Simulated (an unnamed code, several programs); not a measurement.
SrCuTeF (P4/nmm) from a database of computed structures, relaxed with r2SCAN in the unnamed code (plane waves, PAW): it is tetragonal, P4/nmm (No. 129); conventional cell a = 4.240 Å, c = 9.203 Å, 20.68 Å³ an atom. Sr is surrounded by 4 F at 2.51 Å and 4 Te at 3.43 Å; Cu is surrounded by 4 Te at 2.66 Å; Te is surrounded by 4 Cu at 2.66 Å and 4 Sr at 3.43 Å; F is surrounded by 4 Sr at 2.51 Å. The cell was then scaled with its shape and fractional coordinates held, which makes it stiffer than a relaxed compression. Spin-unpolarised throughout; all numbers are computed.

```tsv
V (Å³/atom)	E (meV/atom)
19.443	17.02
20.063	4.02
20.684	0.00
21.925	13.54
```

Q: Pass a cubic E = c₀ + c₁u + c₂u² + c₃u³, with u = V − 20.529 Å³, through these points.

A: c₀ = 0.23, c₁ = -3.092, c₂ = 10.361, c₃ = -0.9441 (meV and Å³).

Q: Where is the minimum, and what bulk modulus follows?

A: dE/du = 0 at u = +0.152, so V₀ = 20.68 Å³. B = V₀ d²E/dV² = 20.68 × (2c₂ + 6c₃u) = 20.68 × 19.858 = 411 meV/Å³, and 1 meV/Å³ is 0.16022 GPa: 66 GPa. A third-order Birch-Murnaghan fit to all five points gives 20.68 Å³ and 65 GPa.

Q: Predict the energy and the pressure at the withheld volume, 21.304 Å³.

A: With u = +0.775: E ≈ 3.62 meV and P = −dE/dV ≈ -1.81 GPa. The run gives 3.58 meV and, from its stress, -1.79 GPa.

Timing: 5 of the runs behind this (r2SCAN single point; inputs of 8 atoms) took 14 to 15 s of wall time each (median 15 s), on 2 threads of Arm Neoverse V1. Launch command: `dft run input.yaml --threads 2 --pin off --max-ram 3686MiB --backend cpu --events-out ev --progress --plain --runs-dir out`. The hosts were shared, and the unnamed code was a development build.
